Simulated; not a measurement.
**LaCuSeO: forces, levels, charges and fields**

Aim: for LaCuSeO, a database entry, slightly rescaled, find whether it is a metal or has a gap, how the charge is shared and how far the cell is from equilibrium. The atoms and the cell stay fixed.

Method: DFT, r2SCAN, with U_eff = 3.94 eV on Cu d, collinear spin, plane waves, PAW.

**The experiment to reproduce.**

From “Optimizing accuracy and efficacy in data-driven materials discovery for the solar production of hydrogen”, 2021, arxiv:2102.01154, for a bulk crystal of LaCuSeO: band gap 2.82 eV.

The runs below are set against these values where they give the same quantity.

## 1. The structure

Symmetry: P4/nmm, No. 129, tetragonal system. Conventional cell: a = 4.063 Å, b = 4.063 Å, c = 8.789 Å, α = 90.00°, β = 90.00°, γ = 90.00°. Cu (site symmetry -4m2) is surrounded by 4 Se at 2.52 Å and 4 Cu at 2.87 Å. La (site symmetry 4mm) is surrounded by 4 O at 2.37 Å. Se (site symmetry 4mm) has 4 Cu at 2.52 Å as nearest neighbours. O (site symmetry -4m2) is surrounded by 4 La at 2.37 Å.

Coordinates:

```
Cu La Se O
1.0
     4.06321    0.00000    0.00000
     0.00000    4.06321    0.00000
     0.00000    0.00000    8.78904
Cu La Se O
2 2 2 2
Cartesian
  1.0158 3.0474 4.3945
  3.0474 1.0158 4.3945
  1.0158 1.0158 1.2287
  3.0474 3.0474 7.5603
  1.0158 1.0158 5.8869
  3.0474 3.0474 2.9021
  1.0158 3.0474 0.0000
  3.0474 1.0158 0.0000
```

Its first density is an earlier solution for the same cell, read from a checkpoint. In it: no atom with a moment over 0.3 μB. It was the lowest of 2 states met in 9 starts.

## 2. Self-consistent run

input.yaml

```yaml
crystal:
  lattice:
    - [4.06320821, 0.0, 0.0]
    - [0.0, 4.06320821, 0.0]
    - [0.0, 0.0, 8.7890385]
  atoms:
    - { symbol: Cu, position: [0.25, 0.75, 0.5] }
    - { symbol: Cu, position: [0.75, 0.25, 0.5] }
    - { symbol: La, position: [0.25, 0.25, 0.1398] }
    - { symbol: La, position: [0.75, 0.75, 0.8602] }
    - { symbol: Se, position: [0.25, 0.25, 0.6698] }
    - { symbol: Se, position: [0.75, 0.75, 0.3302] }
    - { symbol: O, position: [0.25, 0.75, 0.0] }
    - { symbol: O, position: [0.75, 0.25, 0.0] }
kpoints:
  mp_grid: { grid: [6, 6, 3], shift: [0, 0, 0] }
  band_path:
    path:
      - [0.0, 0.0, 0.0]
      - [0.0, 0.5, 0.0]
      - [0.5, 0.5, 0.0]
      - [0.0, 0.0, 0.0]
      - [0.0, 0.0, 0.5]
      - [0.0, 0.5, 0.5]
      - [0.5, 0.5, 0.5]
      - [0.0, 0.0, 0.5]
      - [0.0, 0.5, 0.0]
      - [0.0, 0.5, 0.5]
      - [0.5, 0.5, 0.0]
    npoints: 6
magnetization:
  spin_polarized: true
scf:
  occupations: { method: cold, width: 0.0365 }
  lower_state_search: "off"
  max_iter: 200
hamiltonian:
  pseudopotentials: { kind: paw }
  xc: r2scan
  hubbard:
    projectors: all-electron-ortho-atomic
    sites: [{ species: Cu, l: d, u_eff: 3.94 }]
basis:
  ecutwfc: 500
  fft_grid_basis: typed
output:
  forces: true
  stress: true
  eigenvalues: true
  bader: true
  populations: true
  elf: true
  write_potential: true
  volumetric_format: npy
  dos:
    e_range: [-12, 8]
    de: 0.05
    projected: { site_lists: { Cu: [Cu], La: [La], O: [O], Se: [Se] } }
checkpoint:
  read: saved_state
```

What it wrote:

```text
Warning: RAYON_NUM_THREADS=1 ignored (pool sized by the plan → 1); use --threads N
Cu: projections on atomic orbitals take those of the free atom [Ne] 3s2 3p6 3d10 4s1, of charge +0.00 (hamiltonian.pseudopotentials.projection_atoms); the dataset's partial waves leave at most 2.0e-6 of an orbital's norm unspanned inside its sphere
La: projections on atomic orbitals take those of the free atom [Kr 4d10] 4f0 5s2 5p6 5d1 6s2, of charge +0.00 (hamiltonian.pseudopotentials.projection_atoms); the dataset's partial waves leave at most 1.9e-5 of an orbital's norm unspanned inside its sphere
Se: projections on atomic orbitals take those of the free atom [Ar] 3d10 4s2 4p4, of charge +0.00 (hamiltonian.pseudopotentials.projection_atoms); the dataset's partial waves leave at most 2.3e-6 of an orbital's norm unspanned inside its sphere
O: projections on atomic orbitals take those of the free atom [He] 2s2 2p4, of charge +0.00 (hamiltonian.pseudopotentials.projection_atoms); the dataset's partial waves leave at most 1.9e-8 of an orbital's norm unspanned inside its sphere
Engine: dft, x86_64-unknown-linux-gnu
Pseudopotentials: kind: paw
Pseudopotential: Cu, paw, valence charge 19, recommended cutoff 500 eV (meta_gga), Cu.paw
Pseudopotential: La, paw, valence charge 11, recommended cutoff 500 eV (meta_gga), La.paw
Pseudopotential: Se, paw, valence charge 16, recommended cutoff 500 eV (meta_gga), Se.paw
Pseudopotential: O, paw, valence charge 6, recommended cutoff 500 eV (meta_gga), O.paw
Functional definition: r2SCAN
  parameter k0 = 0.174
  parameter k1 = 0.065
  parameter a1 = 4.9479
  exchange = r2scan_x(k0 = k0, k1 = k1, a1 = a1)
  correlation = r2scan_c
Crystal: 8 atoms, lattice volume = 145.104 Å³
Basis set: ecut = 500 eV, 3697 PW (Γ), exchange–correlation on 120×120×288 points (64 copies of the dense FFT grid, shifted against one another)
Bands: 63, of which v1, the nominal top of the filled ones, is band 52 counted from 1 (51 counted from 0)
Symmetry: 16 space group operations
Space group: P4/nmm (ITA 129), of the structure as read, at distance tolerance 5.3e-5 Å
k-points: 20 of 108
Non-local potential: Cu, projectors of the file, l = 0: 3, l = 1: 2, l = 2: 3, l = 3: 1
Non-local potential: La, projectors of the file, l = 0: 3, l = 1: 2, l = 2: 2, l = 3: 3
Non-local potential: Se, projectors of the file, l = 0: 2, l = 1: 2, l = 2: 3, l = 3: 1
Non-local potential: O, projectors of the file, l = 0: 2, l = 1: 2, l = 2: 1
PAW form: soft (Blöchl's): semilocal exchange-correlation on the pseudo side does not see the compensation charge
PAW frozen core: Cu, regenerated for the run's functional (the file was generated under x = pbe(κ = 0.804, μ = 0.2195149727645171), c = pbe(β = 0.06672455060314922))
PAW frozen core: La, regenerated for the run's functional (the file was generated under x = pbe(κ = 0.804, μ = 0.2195149727645171), c = pbe(β = 0.06672455060314922))
PAW frozen core: Se, regenerated for the run's functional (the file was generated under x = pbe(κ = 0.804, μ = 0.2195149727645171), c = pbe(β = 0.06672455060314922))
PAW frozen core: O, regenerated for the run's functional (the file was generated under x = pbe(κ = 0.804, μ = 0.2195149727645171), c = pbe(β = 0.06672455060314922))
PAW one-centre angular grid: Cu, 590 points (default); XC on 160 Gauss nodes
PAW one-centre angular grid: La, 974 points (default); XC on 160 Gauss nodes
PAW one-centre angular grid: Se, 590 points (default); XC on 160 Gauss nodes
PAW one-centre angular grid: O, 302 points (default); XC on 160 Gauss nodes
Initial density: read from a saved state, or passed on in memory by an earlier SCF of this step, an earlier step, the calling program or the single point that the run made first
Initial wavefunctions: pseudopotential atomic-orbital guess
Functional: x = r2scan, c = r2scan; τ floored in thin density (d = 2e-4 eV/Å³)
iter 1 solved again at ethr=4.32e-6 eV; its pass at ethr=3.10e-3 eV (dr2=4.49e-3 eV) is discarded
SCF iter   1: F=—  HF=-37897.304850 eV  |F-HF|=—  |Δ(HF+E_count)|=         —  Δρ=1.59e-3 (↑1.59e-3 ↓1.59e-3)  dr2=3.58e-3  dr2_τ=2.13e-4  dr2_m=0.00e0  M=0.000 μB ∫|m|=0.000 μB  β_m=0.30  ethr=4.32e-6  ⟨swp⟩=2.3  Hψ=6988  notcnv=0
preconditioner: auto → Resta (q_TF=auto, 2.581 Å⁻¹)  ε∞=6.3  [insulator: Δε(μ)=2.262 eV  Ē_g=10.718 eV  σ=0.036 eV  W_gap=1.00  n_scr=38 (ndim 8)  ℏωp=24.7 eV  f_vac=0.004  D(μ)=0.00/eV (n_scr^D=0)  ε∞_Penn≈6.3]
spin=Collinear: Resta preconditioning applied to the charge; magnetization (m = ρ↑ − ρ↓) channel mixes plain (no charge-response kernel on spin).
SCF iter   2: F=—  HF=-37897.316640 eV  |F-HF|=—  |Δ(HF+E_count)|=   1.18e-2  S|Δr|=    0.00e0  Δρ=1.14e-3 (↑1.14e-3 ↓1.14e-3)  dr2=1.90e-3  dr2_τ=1.59e-4  dr2_m=0.00e0  M=0.000 μB ∫|m|=0.000 μB  β_m=0.65  ethr=3.44e-6  ⟨swp⟩=2.0  Hψ=1911  notcnv=0
SCF iter   3: F=—  HF=-37897.321350 eV  |F-HF|=—  |Δ(HF+E_count)|=   4.71e-3  S|Δr|=    0.00e0  Δρ=1.30e-4 (↑1.30e-4 ↓1.30e-4)  dr2=9.58e-5  dr2_τ=3.25e-6  dr2_m=0.00e0  M=0.000 μB ∫|m|=0.000 μB  β_m=0.60  ethr=1.82e-6  ⟨swp⟩=2.1  Hψ=2430  notcnv=0
SCF iter   4: F=—  HF=-37897.321361 eV  |F-HF|=—  |Δ(HF+E_count)|=   1.02e-5  S|Δr|=    0.00e0  Δρ=5.76e-5 (↑5.76e-5 ↓5.76e-5)  dr2=1.64e-5  dr2_τ=2.57e-7  dr2_m=0.00e0  M=0.000 μB ∫|m|=0.000 μB  β_m=0.78  ethr=9.21e-8  ⟨swp⟩=2.0  Hψ=1892  notcnv=0
SCF iter   5: F=—  HF=-37897.321367 eV  |F-HF|=—  |Δ(HF+E_count)|=   6.76e-6  S|Δr|=    0.00e0  Δρ=2.80e-5 (↑2.80e-5 ↓2.80e-5)  dr2=3.04e-6  dr2_τ=9.67e-8  dr2_m=0.00e0  M=0.000 μB ∫|m|=0.000 μB  β_m=0.76  ethr=1.58e-8  ⟨swp⟩=2.0  Hψ=1812  notcnv=0
SCF iter   6: F=—  HF=-37897.321369 eV  |F-HF|=—  |Δ(HF+E_count)|=   1.61e-6  S|Δr|=    0.00e0  Δρ=3.04e-5 (↑3.04e-5 ↓3.04e-5)  dr2=3.20e-6  dr2_τ=1.29e-8  dr2_m=0.00e0  M=0.000 μB ∫|m|=0.000 μB  β_m=0.58  ethr=2.92e-9  ⟨swp⟩=2.0  Hψ=2300  notcnv=0
SCF iter   7: F=—  HF=-37897.321368 eV  |F-HF|=—  |Δ(HF+E_count)|=   8.05e-7  S|Δr|=    0.00e0  Δρ=6.30e-6 (↑6.30e-6 ↓6.30e-6)  dr2=1.80e-7  dr2_τ=3.64e-9  dr2_m=0.00e0  M=0.000 μB ∫|m|=0.000 μB  β_m=0.79  ethr=2.92e-9  ⟨swp⟩=2.0  Hψ=1692  notcnv=0
SCF iter   8: F=-37897.321368 eV  HF=-37897.321368 eV  |F-HF|=1.59e-8  |Δ(HF+E_count)|=   7.22e-8  S|Δr|=    0.00e0  Δρ=1.92e-6 (↑1.92e-6 ↓1.92e-6)  dr2=2.43e-8  dr2_τ=2.90e-10  dr2_m=0.00e0  M=0.000 μB ∫|m|=0.000 μB  ethr=9.62e-11  ⟨swp⟩=9.2  Hψ=8107  notcnv=0
SCF 1 converged in 8 iterations: F = -37897.321368 eV  dr2 = 2.43e-8
NSCF: frozen V_eff on 61 k-points
this state was not tested for a lower state beside it, because cold or Methfessel-Paxton smearing, or corrected tetrahedra, fill the levels in a way that the test cannot read (fill_not_monotonic; see scf.lower_state_search)
SCF converged after 8 iterations
Magnetization: 0.0000 μB (52.0000 up, 52.0000 down)
Absolute magnetization: 0.0000 μB (∫|ρ↑−ρ↓|)
Spin contamination: 0.0000 ħ² per cell (⟨S²⟩ above its minimum at these occupations)
Per-site moments (μB) at R_I (Å): [(0.0, 1.0398444733177656), (0.0, 1.0398444733177656), (0.0, 0.9793845967378412), (0.0, 0.9793845967378412), (0.0, 1.0398444733177656), (0.0, 1.0398444733177659), (0.0, 0.9793845967378412), (0.0, 0.9793845967378412)]
Free energy (F): -37897.321368 eV
Harris-Foulkes:  -37897.321368 eV  (|F-HF|=1.59e-8)
Internal energy: -37897.321368 eV  (E = F + TS)
E sigma→0 (E₀):  -37897.321368 eV
Fermi energy:    12.622039 eV
Step filling:    the computed levels leave a gap of 2.2860 eV = 62.6 smearing widths at the electron count; against every level under it full and every level over it empty, smearing changes F+E_penalty+E_count by +0.00e0 meV and its σ→0 estimate by +0.00e0 meV
--- Per-component energies (eV) ---
  E_band       = -1659.410332
  E_kinetic    = 1581.629231
  E_local      = -19313.509888  (includes V_loc(G=0)·N_el)
  E_nonlocal   = -83.729866
  E_hartree    = 8975.886460
  E_xc         = -776.502917
  E_vxc        = -993.098752  (∫ρ·V_xc dr)
  E_hubbard    = 0.423955  (on-site DFT+U / exact-exchange correction)
  E_vhub       = -38.123037  (the Hubbard potential's part of the band-sum identity)
  E_paw        = -18430.889847  (= ΣΔE_a)
  E_vpaw       = -821.574532  (= ΣTr[D̂ρ^β])
  E_aug_tail   = 0.001897  (compensation charges beyond the density's cutoff)
  E_vtau       = 57.234295  (kinetic-family band-sum trace: ∫τ·v_τ [+ j·A + Jᵃ·Aᵃ] dr)
  E_ewald      = -9846.571780
  E_core_change = -4.058614  (= ΣΔE_core)
  E_smearing   = -0.000000  (= −TS)
  E_closure    = -0.000000  (closes the sum)
  Σ components = -37897.321368   (vs F -37897.321368, Δ=0.00e0)
--- Forces (eV/Å), atoms counted from 1 ---
  atom   1  Cu     0.00000000     0.00000000    -0.00000000
  atom   2  Cu    -0.00000000     0.00000000     0.00000000
  atom   3  La    -0.00000000     0.00000000    -0.02239732
  atom   4  La     0.00000000     0.00000000     0.02239732
  atom   5  Se    -0.00000000     0.00000000    -0.05395557
  atom   6  Se     0.00000000     0.00000000     0.05395557
  atom   7  O      0.00000000     0.00000000     0.00000000
  atom   8  O     -0.00000000     0.00000000    -0.00000000
  max |Σ_I F_I| component: 8.33e-17 eV/Å
--- Stress (GPa, compression-positive) ---
        0.409301       0.000000      -0.000000
        0.000000       0.409301       0.000000
       -0.000000       0.000000       1.026679
  P = ⅓ Tr σ = 0.6151 GPa (6.151 kbar)
--- Band table (eV; the first three rows and the last of 40) ---
  k-point 0 ↑: bands = ["-103.1364", "-103.1348", "-59.0137", "-59.0131", "-59.0131", "-59.0113", "-59.0003", "-59.0003", "-36.5298", "-36.5298", "-36.5298", "-36.5298", "-36.5284", "-36.5282", "-36.5267", "-36.5265", "-36.5247", "-36.5247", "-21.2406", "-21.0123", "-8.3379", "-7.1297", "-4.6441", "-4.6441", "-4.3852", "-4.1723", "-4.1723", "-3.3207", "-1.8877", "-1.5936", "6.2057", "6.3383", "6.9532", "6.9532", "7.2416", "7.4075", "7.4075", "7.5115", "7.5545", "7.9847", "7.9847", "8.3890", "8.7296", "8.7767", "8.8278", "8.8278", "9.1019", "9.5460", "9.5460", "11.0597", "11.4532", "11.4532", "13.7392", "13.9781", "14.2890", "14.4071", "15.0668", "15.2439", "15.2439", "15.3037", "15.3037", "15.3177", "15.3212"]
[... 3 lines left out ...]
Occupation matrices written to <dir>
--- Löwdin populations: 8 sites ---
  site symbol       q [e]    m [muB]
     0     Cu     18.4675     0.0000
     1     Cu     18.4675     0.0000
     2     La     10.1732     0.0000
     3     La     10.1732     0.0000
     4     Se     16.6459     0.0000
     5     Se     16.6459     0.0000
     6      O      6.5440     0.0000
     7      O      6.5440     0.0000
  spilling = 0.003256 (of n_electrons = 104.000000)
--- Bader charges: 8 sites ---
  site symbol  charge [e]  shift [e]    m [muB]
     0     Cu      0.3261     0.0031     0.0000
     1     Cu      0.3261     0.0031     0.0000
     2     La      2.0448     0.0003     0.0000
     3     La      2.0448     0.0003     0.0000
     4     Se     -1.0275     0.0031     0.0000
     5     Se     -1.0275     0.0031     0.0000
     6      O     -1.3434     0.0003     0.0000
     7      O     -1.3434     0.0003     0.0000
  estimated error of the sums over rays = 3.1e-4 e
```

Wall time 71 s (1 thread of an x86-64 CPU, shared host); peak memory 1.7 GiB.

## 3. Forces and stress

Sizes of the largest forces and where they point against the nearest neighbour:

| atom | force (eV/Å) | nearest | distance (Å) | direction |
| --- | --- | --- | --- | --- |
| Se5 | 0.054 | Cu1 | 2.52 | (others are as near) |
| Se6 | 0.054 | Cu1 | 2.52 | (others are as near) |
| La3 | 0.022 | O7 | 2.37 | (others are as near) |
| La4 | 0.022 | O7 | 2.37 | (others are as near) |

Diagonalising the stress gives 0.41, 0.41, 1.03 GPa, so P = 0.62 GPa (positive in compression).

## 4. Band structure

From bands.tsv, levels at the corners of the path, in eV from the valence-band top on the mesh:

| point | band 50 | band 51 | band 52 | band 53 | band 54 | band 55 |
| --- | --- | --- | --- | --- | --- | --- |
| Γ | -0.39 | 0.00 | 0.00 | 2.29 | 2.52 | 2.84 |
| X | -1.04 | -0.83 | -0.83 | 2.86 | 2.86 | 3.18 |
| M | -2.43 | -1.95 | -1.95 | 3.09 | 3.09 | 3.50 |
| Γ | -0.39 | 0.00 | 0.00 | 2.29 | 2.52 | 2.84 |
| Z | -0.98 | -0.14 | -0.14 | 2.39 | 2.77 | 2.94 |
| R | -0.95 | -0.78 | -0.78 | 2.90 | 2.90 | 3.23 |
| A | -2.37 | -1.95 | -1.95 | 3.33 | 3.33 | 3.63 |
| Z | -0.98 | -0.14 | -0.14 | 2.39 | 2.77 | 2.94 |
| X | -1.04 | -0.83 | -0.83 | 2.86 | 2.86 | 3.18 |
| R | -0.95 | -0.78 | -0.78 | 2.90 | 2.90 | 3.23 |
| M | -2.43 | -1.95 | -1.95 | 3.09 | 3.09 | 3.50 |

The same bands between the corners:

```
distance (1/Å)  band 52  band 53
          0.00     0.00     2.29
          0.26    -0.11     2.65
          0.52    -0.42     2.86
          0.77    -0.83     2.86
          1.03    -1.02     2.87
          1.29    -1.52     2.89
          1.55    -1.95     3.09
          1.91    -1.16     2.88
          2.28    -0.62     3.14
          2.64     0.00     2.29
          2.76    -0.03     2.31
          2.88    -0.10     2.36
          3.00    -0.14     2.39
          3.25    -0.27     2.75
          3.51    -0.53     2.89
          3.77    -0.78     2.90
          4.03    -1.01     3.08
          4.29    -1.60     3.22
          4.54    -1.95     3.33
          4.91    -1.19     3.11
          5.27    -0.38     3.07
          5.64    -0.14     2.39
          5.92    -0.22     2.71
          6.20    -0.44     2.86
          6.49    -0.83     2.86
          6.61    -0.82     2.86
          6.73    -0.79     2.89
          6.85    -0.78     2.90
          7.13    -1.01     3.02
          7.41    -1.54     2.97
          7.70    -1.95     3.09
```

## 5. Total and projected density of states

States per cell by energy window, from dos.tsv and pdos.tsv (tetrahedra; eV from the Fermi level):

| from | to | total | Cu d | La d | La f | O p | Se p |
| --- | --- | --- | --- | --- | --- | --- | --- |
| -7.0 | -6.0 | 3.21 | 0.67 | 0.20 | 0.01 | 0.14 | 1.49 |
| -6.0 | -5.0 | 9.28 | 3.67 | 0.80 | 0.04 | 1.51 | 2.81 |
| -5.0 | -4.0 | 17.38 | 9.93 | 1.09 | 0.20 | 4.73 | 0.88 |
| -4.0 | -3.0 | 6.79 | 2.76 | 0.21 | 0.16 | 2.51 | 0.80 |
| -3.0 | -2.0 | 5.06 | 1.98 | 0.17 | 0.07 | 0.27 | 2.33 |
| -2.0 | -1.0 | 2.28 | 0.65 | 0.09 | 0.04 | 0.09 | 1.33 |
| -1.0 | 0.0 | 0.00 | 0.00 | 0.00 | 0.00 | 0.00 | 0.00 |
| 0.0 | 1.0 | 0.00 | 0.00 | 0.00 | 0.00 | 0.00 | 0.00 |
| 1.0 | 2.0 | 3.91 | 0.06 | 1.47 | 1.13 | 0.09 | 0.14 |

On the mesh the valence top lies at -1.17 eV and the conduction bottom at 1.12 eV on this scale. The bands computed are complete only to about 2.7 eV above the Fermi level.

## 6. Charges

By element, from the tables in the log (a charge is positive for electrons lost): Löwdin charges also hold the electrons that the projection spills.

| element | atoms | Bader charge (e) | Bader volume (Å³) | Löwdin charge (e) |
| --- | --- | --- | --- | --- |
| Cu | 2 | +0.33 | 13.9 | +0.53 |
| La | 2 | +2.04 | 19.3 | +0.83 |
| Se | 2 | -1.03 | 26.4 | -0.65 |
| O | 2 | -1.34 | 13.0 | -0.54 |

The Löwdin projection spills 0.3 % of the electrons and depends on the orbitals chosen; where it disagrees with Bader's partition, neither is an observable.

Occupation eigenvalues of the Hubbard shells:

| atom | shell | spin | eigenvalues |
| --- | --- | --- | --- |
| Cu1 | d | up | 0.99 0.99 0.99 0.99 0.99 |
| Cu1 | d | down | 0.99 0.99 0.99 0.99 0.99 |
| Cu2 | d | up | 0.99 0.99 0.99 0.99 0.99 |
| Cu2 | d | down | 0.99 0.99 0.99 0.99 0.99 |

## 7. Maps of the fields

Maps in the plane spanned by a and b at height 0.000 along c (axes of the input's cell), one cell: a runs left to right (12 points from zero), b bottom to top (12 points), 90° apart. Near the nuclei they are pseudo-fields.

Valence density. Ten steps from '0' (0.12 e/Å³) to '9' (7.60 e/Å³), finer at the low end (step k begins (100^(k/10) - 1)/99 of the way up):
```
135653100100
258985201110
369996311211
258985201110
135653100100
012321012321
100100135653
201110258985
311211369996
201110258985
100100135653
012321012321
```

ELF. Ten even steps from '0' (0.05) to '9' (0.82):
```
179997100000
399899301310
498289403530
399899301310
179997100000
013431013431
100000179997
301310399899
403530498289
301310399899
100000179997
013431013431
```

Atoms within 0.2 Å of the plane, in fractions of a and b: O at (0.25, 0.75), O at (0.75, 0.25).

Scans along the contacts give these minima of the density:

| contact | length (Å) | minimum at (fraction) | density (e/Å³) | ELF |
| --- | --- | --- | --- | --- |
| La3–O7 | 2.374 | 0.55 | 0.454 | 0.21 |
| Cu1–Se5 | 2.521 | 0.45 | 0.352 | 0.21 |
| Cu1–Cu2 | 2.873 | 0.50 | 0.156 | 0.15 |

## 8. What came out

| quantity | value |
| --- | --- |
| largest force | 0.054 eV/Å on Se |
| pressure | 0.6 GPa |
| gap (mesh and path) | 2.29 eV, direct |
| Bader charges | Cu +0.33, La +2.04, Se -1.03, O -1.34 e |
| moments | none |

What this shows: The levels show a gap of 2.29 eV, direct at the points sampled; within 0.7 eV of the edges the states project mainly on Se p (61 %) and Cu d (27 %) below and La d (34 %), La f (28 %) and Cu s (12 %) above. Se feels the largest force, 0.05 eV/Å, so the positions are not relaxed. The pressure of 0.6 GPa says the cell is too small. By Bader's partition La gives up most (+2.04 e) and O takes most (-1.34 e).

Against the measured gap of LaCuSeO, 2.82 eV (quoted in “Optimizing accuracy and efficacy in data-driven materials discovery for the solar production of hydrogen”, 2021, arxiv:2102.01154), the calculated 2.29 eV is off by -18.9 %. The calculation is for zero temperature, without spin-orbit coupling, at a pressure of 0.6 GPa, and reads a Kohn-Sham gap on the points sampled.

Caveats: an input typed no starting moments.
